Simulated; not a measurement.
# H₅N₂NbO₂: one molecule under many settings

How do the results and run time of H₅N₂NbO₂ respond when the settings are drawn wide?

The runs use an electronic-structure code, Gaussian basis; the settings change from run to run.

### 1 The geometry

The structure was relaxed beforehand with PBE0-D4 in a triple-zeta def2 set. Nb takes a core potential in def2 sets; no spin-orbit term is included.

SMILES `[NH]=[Nb]([NH2])([OH])[OH]`, 10 atoms, charge 0, spin multiplicity 1.

Atoms are counted from 1 here; the program's logs count them from 0.

Bond lengths: N1–Nb2 1.748 Å, N1–H6 1.008 Å, Nb2–N3 1.976 Å, Nb2–O4 1.912 Å, Nb2–O5 1.912 Å, N3–H7 1.011 Å, N3–H8 1.007 Å, O4–H9 0.956 Å, O5–H10 0.956 Å. Angles: Nb2–N1–H6 175.5°, N1–Nb2–N3 104.0°, N1–Nb2–O4 111.4°, N1–Nb2–O5 111.4°, N3–Nb2–O4 110.7°, N3–Nb2–O5 110.7°, O4–Nb2–O5 108.6°, Nb2–N3–H7 123.2°, Nb2–N3–H8 126.4°, H7–N3–H8 110.4°, Nb2–O4–H9 130.8°, Nb2–O5–H10 130.9°.

### 2 B3LYP/def2-SVP

Options: charge +1, multiplicity 2, finite nuclei, D4 dispersion.

in.yaml reads:

```yaml
crystal:
  periodic: [false, false, false]
  atoms:
    - {symbol: N, position_ang: [-1.241156, 0.488394, -1.015436]}
    - {symbol: Nb, position_ang: [0.022278, 0.214090, 0.161507]}
    - {symbol: N, position_ang: [0.716316, -1.580548, -0.289712]}
    - {symbol: O, position_ang: [-0.666710, 0.242921, 1.944466]}
    - {symbol: O, position_ang: [1.404242, 1.527371, 0.021372]}
    - {symbol: H, position_ang: [-1.981940, 0.716201, -1.659844]}
    - {symbol: H, position_ang: [1.466441, -2.028080, 0.219012]}
    - {symbol: H, position_ang: [0.393035, -2.175676, -1.035122]}
    - {symbol: H, position_ang: [-1.564558, 0.310735, 2.266942]}
    - {symbol: H, position_ang: [1.535053, 2.233392, -0.610386]}
basis:
  gaussian: {orbitals: def2-SVP, nuclear_model: gaussian}
total_charge: 1
magnetization: {spin_polarized: true, initial_magnetization: 1}
hamiltonian: {xc: {name: B3LYP}, dispersion: d4}
output: {forces: true}
```

On the command line:

```console
$ dft run in.yaml --threads 4 --pin off --events-out ev --progress --plain --max-ram 10444MiB
```

The program printed, cut to the lines that bear on the results:

```text
Functional definition: B3LYP
  name "B3LYP"
  cite "Stephens, Devlin, Chabalowski & Frisch, J. Phys. Chem. 98, 11623 (1994) doi:10.1021/j100096a001"
  cite "Becke, Phys. Rev. A 38, 3098 (1988) doi:10.1103/PhysRevA.38.3098"
  cite "Lee, Yang & Parr, Phys. Rev. B 37, 785 (1988) doi:10.1103/PhysRevB.37.785"
  cite "Vosko, Wilk & Nusair, Can. J. Phys. 58, 1200 (1980) doi:10.1139/p80-159"
[...]
1132 factors; integrals over basis functions are off by at most 8.2e-4 eV
[...]
mean field -8696.34430077 eV, -319.5847584595 hartree, gradient 5.6e-7 eV, S^2 0.763646; 8 other end points of the search recorded, 0 dependent functions left out
[...]
reference -8696.34463607 eV, -319.5847707815 hartree; 24, 23 occupied and 88, 89 virtual orbitals, 1132 factors
Total energy: -8696.65904859 eV, -319.5963252283 hartree
Atom 0 at    -1.241156     0.488394    -1.015436 Å, force     0.787055    -0.494954     0.517479 eV/Å
Atom 1 at     0.022278     0.214090     0.161507 Å, force    -1.198591     4.124204     1.464985 eV/Å
Atom 2 at     0.716316    -1.580548    -0.289712 Å, force     0.699648    -1.944741    -0.545753 eV/Å
Atom 3 at    -0.666710     0.242921     1.944466 Å, force     0.651504    -0.274829    -0.937144 eV/Å
Atom 4 at     1.404242     1.527371     0.021372 Å, force    -0.550315    -1.020720     0.179911 eV/Å
Atom 5 at    -1.981940     0.716201    -1.659844 Å, force    -0.463901     0.197187    -0.368490 eV/Å
Atom 6 at     1.466441    -2.028080     0.219012 Å, force     0.717817    -0.562137     0.396921 eV/Å
Atom 7 at     0.393035    -2.175676    -1.035122 Å, force    -0.238226    -0.721791    -0.737764 eV/Å
Atom 8 at    -1.564558     0.310735     2.266942 Å, force    -0.723945     0.025156     0.499276 eV/Å
Atom 9 at     1.535053     2.233392    -0.610386 Å, force     0.318956     0.672624    -0.469420 eV/Å
Dipole moment:     0.055303    -0.722332    -0.422769 e Å
```

Wall time 8 s (4 threads of Intel Xeon Platinum 8488C, shared host).

Largest force 4.538 eV/Å, ⟨S²⟩ 0.764.

### 3 CCSD/def2-TZVP

Changes to in.yaml since step 2:

```diff
@@ -14,6 +14,4 @@
 basis:
-  gaussian: {orbitals: def2-SVP, nuclear_model: gaussian}
-total_charge: 1
-magnetization: {spin_polarized: true, initial_magnetization: 1}
-hamiltonian: {xc: {name: B3LYP}, dispersion: d4}
-output: {forces: true}
+  gaussian: {orbitals: def2-TZVP}
+hamiltonian: {xc: {name: HF}}
+correlation: {method: ccsd}
```

Same command.

The program printed, cut to the lines that bear on the results:

```text
Functional definition: HF
  name "HF"
  cite "Fock, Z. Phys. 61, 126 (1930) doi:10.1007/BF01340294"
  parent pbe
[...]
1412 factors; integrals over basis functions are off by at most 1.4e-3 eV
[...]
mean field -8657.77625202 eV, -318.1674088102 hartree, gradient 1.5e-6 eV, S^2 0.000000; 0 other end points of the search recorded, 0 dependent functions left out
4 core orbitals not correlated: weight in the atoms' cores, before any rotation towards them, 1.000 or more for the frozen orbitals, at most 0.000 for the correlated occupied ones
reference -8657.77625202 eV, -318.1674088102 hartree; 20, 20 occupied and 170, 170 virtual orbitals, 1412 factors
second order -36.01990036 eV of doubles, -0.00000000 eV of singles
cycle   1  -33.90892288 eV  change     2.1e0 eV  update   2.2e-1
[...]
cycle  12  -35.35567269 eV  change    1.0e-5 eV  update   8.9e-6
Total energy: -8693.13192471 eV, -319.4667058165 hartree
```

It took 25 s on 4 threads of Intel Xeon Platinum 8488C, shared host; peak memory 3 GiB.

T1 0.019.

### 4 revPBE/def2-TZVPD

Set apart from the defaults: atoms shaken by 0.08 Å.

in.yaml reads:

```yaml
crystal:
  periodic: [false, false, false]
  atoms:
    - {symbol: N, position_ang: [-1.242285, 0.757769, -1.024181]}
    - {symbol: Nb, position_ang: [0.158287, 0.201405, 0.069413]}
    - {symbol: N, position_ang: [0.636707, -1.576991, -0.185054]}
    - {symbol: O, position_ang: [-0.591283, 0.190493, 2.028021]}
    - {symbol: O, position_ang: [1.338084, 1.507465, -0.069052]}
    - {symbol: H, position_ang: [-1.858184, 0.670401, -1.792600]}
    - {symbol: H, position_ang: [1.562038, -1.905595, 0.284722]}
    - {symbol: H, position_ang: [0.510944, -2.300188, -1.057490]}
    - {symbol: H, position_ang: [-1.494152, 0.304151, 2.386945]}
    - {symbol: H, position_ang: [1.626273, 2.258204, -0.706908]}
basis:
  gaussian: {orbitals: def2-TZVPD}
hamiltonian: {xc: {name: revPBE}}
output: {forces: true}
```

The command is unchanged.

The program printed, cut to the lines that bear on the results:

```text
Functional definition: revPBE
  name "revPBE"
  cite "Zhang & Yang, Phys. Rev. Lett. 80, 890 (1998) doi:10.1103/PhysRevLett.80.890"
  cite "Perdew, Burke & Ernzerhof, Phys. Rev. Lett. 77, 3865 (1996) doi:10.1103/PhysRevLett.77.3865"
[...]
1299 factors; their error is unknown
[...]
mean field -8711.74675923 eV, -320.1507883677 hartree, gradient 4.4e-5 eV, S^2 0.000000; 0 other end points of the search recorded, 0 dependent functions left out
[...]
reference -8711.74685209 eV, -320.1507917804 hartree; 24, 24 occupied and 215, 215 virtual orbitals, 1299 factors
Total energy: -8711.74685209 eV, -320.1507917804 hartree
Atom 0 at    -1.242285     0.757769    -1.024181 Å, force     3.029168    -1.583450     2.039166 eV/Å
Atom 1 at     0.158287     0.201405     0.069413 Å, force    -9.077947     1.762367     2.325118 eV/Å
Atom 2 at     0.636707    -1.576991    -0.185054 Å, force     2.997310    -6.544397    -2.909154 eV/Å
Atom 3 at    -0.591283     0.190493     2.028021 Å, force     0.880807     0.021160    -1.378887 eV/Å
Atom 4 at     1.338084     1.507465    -0.069052 Å, force     5.051288     5.189533    -1.851148 eV/Å
Atom 5 at    -1.858184     0.670401    -1.792600 Å, force    -1.035888     0.125471    -1.034674 eV/Å
Atom 6 at     1.562038    -1.905595     0.284722 Å, force    -1.696007     0.511044    -0.774838 eV/Å
Atom 7 at     0.510944    -2.300188    -1.057490 Å, force     0.233250     2.133838     2.628772 eV/Å
Atom 8 at    -1.494152     0.304151     2.386945 Å, force     0.375748     0.035859    -0.570360 eV/Å
Atom 9 at     1.626273     2.258204    -0.706908 Å, force    -0.757730    -1.651425     1.526005 eV/Å
Dipole moment:     0.444396    -0.186564    -0.488980 e Å
```

Wall time 2.1 s (4 threads of Intel Xeon Platinum 8488C, shared host).

Largest force 9.535 eV/Å, dipole 3.30 D.

### 5 B2PLYP/def2-SVP

Set apart from the defaults: a grid of angular degree 23, the search for lower states set to off.

in.yaml reads:

```yaml
crystal:
  periodic: [false, false, false]
  atoms:
    - {symbol: N, position_ang: [-1.241156, 0.488394, -1.015436]}
    - {symbol: Nb, position_ang: [0.022278, 0.214090, 0.161507]}
    - {symbol: N, position_ang: [0.716316, -1.580548, -0.289712]}
    - {symbol: O, position_ang: [-0.666710, 0.242921, 1.944466]}
    - {symbol: O, position_ang: [1.404242, 1.527371, 0.021372]}
    - {symbol: H, position_ang: [-1.981940, 0.716201, -1.659844]}
    - {symbol: H, position_ang: [1.466441, -2.028080, 0.219012]}
    - {symbol: H, position_ang: [0.393035, -2.175676, -1.035122]}
    - {symbol: H, position_ang: [-1.564558, 0.310735, 2.266942]}
    - {symbol: H, position_ang: [1.535053, 2.233392, -0.610386]}
basis:
  gaussian: {orbitals: def2-SVP, final_grid: {core_spheres: 8, valence_spheres: 7, degree: 23}}
hamiltonian: {xc: {name: B2PLYP}}
scf: {lower_state_search: off}
output: {forces: true}
```

Launched as before.

The program printed, cut to the lines that bear on the results:

```text
Functional definition: B2PLYP
  name "B2PLYP"
  cite "Grimme, J. Chem. Phys. 124, 034108 (2006) doi:10.1063/1.2148954"
  cite "Becke, Phys. Rev. A 38, 3098 (1988) doi:10.1103/PhysRevA.38.3098"
  cite "Lee, Yang & Parr, Phys. Rev. B 37, 785 (1988) doi:10.1103/PhysRevB.37.785"
[...]
1132 factors; integrals over basis functions are off by at most 8.2e-4 eV
[...]
mean field -8685.35173287 eV, -319.1807890403 hartree, gradient 2.8e-6 eV, S^2 0.000000; 0 other end points of the search recorded, 0 dependent functions left out
4 core orbitals not correlated: weight in the atoms' cores, before any rotation towards them, 1.000 or more for the frozen orbitals, at most 0.000 for the correlated occupied ones
reference -8685.35194822 eV, -319.1807969543 hartree; 20, 20 occupied and 88, 88 virtual orbitals, 1132 factors
second order -36.26726232 eV of doubles, -0.00000000 eV of singles
[...]
Atom 1 at     0.022278     0.214090     0.161507 Å, force     0.604098    -0.127267     0.567026 eV/Å
Atom 2 at     0.716316    -1.580548    -0.289712 Å, force    -0.110337     0.136126    -0.027918 eV/Å
Atom 3 at    -0.666710     0.242921     1.944466 Å, force     0.110934    -0.000793     0.145031 eV/Å
Atom 4 at     1.404242     1.527371     0.021372 Å, force     0.133494     0.013271     0.125073 eV/Å
Atom 5 at    -1.981940     0.716201    -1.659844 Å, force    -0.293162     0.087998    -0.257644 eV/Å
Atom 6 at     1.466441    -2.028080     0.219012 Å, force     0.265287    -0.181312     0.164479 eV/Å
Atom 7 at     0.393035    -2.175676    -1.035122 Å, force    -0.071418    -0.288313    -0.269379 eV/Å
Atom 8 at    -1.564558     0.310735     2.266942 Å, force    -0.316948     0.011907     0.202371 eV/Å
Atom 9 at     1.535053     2.233392    -0.610386 Å, force     0.125683     0.286849    -0.209070 eV/Å
Dipole moment:    -0.219600    -0.039516    -0.262835 e Å
Checks for a lower state left out: starts, cluster_reference, orbital_swaps, neighbouring_geometries, increment
```

Run time: 2.3 s. Hardware: 4 threads of Intel Xeon Platinum 8488C, shared host.

Largest force 0.838 eV/Å, dipole 1.66 D.

### 6 rPW86-PBE/def2-TZVPD

This run has rVV10 dispersion.

Changes to in.yaml since step 5:

```diff
@@ -14,5 +14,4 @@
 basis:
-  gaussian: {orbitals: def2-SVP, final_grid: {core_spheres: 8, valence_spheres: 7, degree: 23}}
-hamiltonian: {xc: {name: B2PLYP}}
-scf: {lower_state_search: off}
+  gaussian: {orbitals: def2-TZVPD}
+hamiltonian: {xc: {name: rPW86-PBE}, dispersion: rvv10}
 output: {forces: true}
```

Same command.

The program printed, cut to the lines that bear on the results:

```text
Functional definition: rPW86-PBE+rVV10
  name "rPW86-PBE+rVV10"
  cite "Murray, Lee & Langreth, J. Chem. Theory Comput. 5, 2754 (2009) doi:10.1021/ct900365q"
  cite "Perdew, Burke & Ernzerhof, Phys. Rev. Lett. 77, 3865 (1996) doi:10.1103/PhysRevLett.77.3865"
  cite "Vydrov & Van Voorhis, J. Chem. Phys. 133, 244103 (2010) doi:10.1063/1.3521275"
  cite "Sabatini, Gorni & de Gironcoli, Phys. Rev. B 87, 041108(R) (2013) doi:10.1103/PhysRevB.87.041108"
  parent "pbe"
[...]
1299 factors; their error is unknown
[...]
mean field -8726.76731081 eV, -320.7027834570 hartree, gradient 5.0e-5 eV, S^2 0.000000; 0 other end points of the search recorded, 0 dependent functions left out
[...]
reference -8726.76747727 eV, -320.7027895741 hartree; 24, 24 occupied and 215, 215 virtual orbitals, 1299 factors
Total energy: -8726.76747727 eV, -320.7027895741 hartree
Atom 0 at    -1.241156     0.488394    -1.015436 Å, force    -0.778226     0.114499    -0.760838 eV/Å
Atom 1 at     0.022278     0.214090     0.161507 Å, force     0.435313    -0.150297     0.370093 eV/Å
Atom 2 at     0.716316    -1.580548    -0.289712 Å, force     0.095635    -0.273097    -0.079485 eV/Å
Atom 3 at    -0.666710     0.242921     1.944466 Å, force     0.252472    -0.026363     0.601990 eV/Å
Atom 4 at     1.404242     1.527371     0.021372 Å, force     0.540925     0.152449     0.335067 eV/Å
Atom 5 at    -1.981940     0.716201    -1.659844 Å, force    -0.251554     0.087045    -0.213272 eV/Å
Atom 6 at     1.466441    -2.028080     0.219012 Å, force     0.250194    -0.173269     0.153560 eV/Å
Atom 7 at     0.393035    -2.175676    -1.035122 Å, force    -0.086488    -0.229353    -0.246226 eV/Å
Atom 8 at    -1.564558     0.310735     2.266942 Å, force    -0.561413     0.042872     0.228217 eV/Å
Atom 9 at     1.535053     2.233392    -0.610386 Å, force     0.103141     0.455515    -0.389106 eV/Å
Dipole moment:    -0.143572    -0.050759    -0.188520 e Å
```

It took 6 s on 4 threads of Intel Xeon Platinum 8488C, shared host.

Largest force 1.094 eV/Å, dipole 1.16 D.

[end of part 1 of 2]
